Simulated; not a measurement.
# CrAuS2 under changes of volume

One of the cells (19.299 Å³/atom); the others are scaled copies at fixed shape and fractional positions:

```xyz
4
Lattice="1.7706 1.0223 7.1080 -1.7706 1.0223 7.1080 0.0000 -2.0445 7.1080" Properties=species:S:1:pos:R:3 pbc="T T T"
Au    0.0000    0.0000    0.0000
Cr    0.0000    0.0000   10.6620
S     0.0000    0.0000    2.2962
S     0.0000    0.0000   19.0279
```

The cell comes from a database or a generator and needn't be the stable form of this composition.

```yaml
Program: an electronic-structure code
Functional: PBE
Potentials_or_basis: built-in PAW
Cutoff: "420 eV (not typed: the program's choice for these potentials)"
k_mesh: 9 × 9 × 9
Occupations: fermi-dirac, width 0.05 eV
Spin: collinear spin, ferromagnetic start
Starting_moments: "[0.0, 3.0, 0.0, 0.0] μB"
```

```tsv
volume (Å³/atom)	energy over the lowest point (meV/atom)	pressure (GPa)	gap on the mesh (eV)	largest force (eV/Å)
18.141	28.94	7.6	0.46	0.314
18.527	13.70	5.1	0.52	0.289
18.913	4.26	2.8	0.58	0.269
19.299	0.00	0.8	0.63	0.253
19.685	0.35	-1.0	0.68	0.241
20.071	4.83	-2.7	0.73	0.231
20.457	?	?	?	?
```

**Question.** What does the run at 20.457 Å³/atom give?

**Answer.** Energy over the lowest point 12.99 meV/atom; pressure -4.1 GPa; gap on the mesh 0.73 eV; largest force 0.225 eV/Å.

Worked out: A Birch-Murnaghan fit of order 3 (a polynomial in V^(-2/3)) to the other rows has its minimum at 19.46 Å³/atom with B0 = V·E''(V) = 92 GPa and B' = 4.7 at fixed shape and positions, which overstates the stiffness. It gives 12.99 meV/atom at 20.457 Å³/atom, against the run's 12.99, and -dE/dV = -4.1 GPa, against -4.1. A straight line through the other rows of the gap, of slope 2.66 eV per unit of ln V, extrapolates to 0.78 eV, against the run's 0.73.

Energies are extrapolated to zero smearing.

Caveats: odd divisions of the mesh miss points on the zone boundary, where band edges often lie, so the gap on the mesh can be too wide; spin-orbit coupling is left out, which moves the levels of the heavy elements; a cell with one magnetic atom can't hold antiferromagnetic order, which such compounds often take.

A mesh can miss the band edges.

Run times: 7 timed runs behind this (PBE single point; inputs of 4 atoms) needed 22 to 30 s of wall time each (median 26 s), on one thread of Intel Xeon at 2.3 GHz. Launch command: `dft run input.yaml --threads 1 --pin off --max-ram 3584MiB --backend cpu --events-out ev --progress --plain --runs-dir out`. The hosts were shared, and the program was a development build.
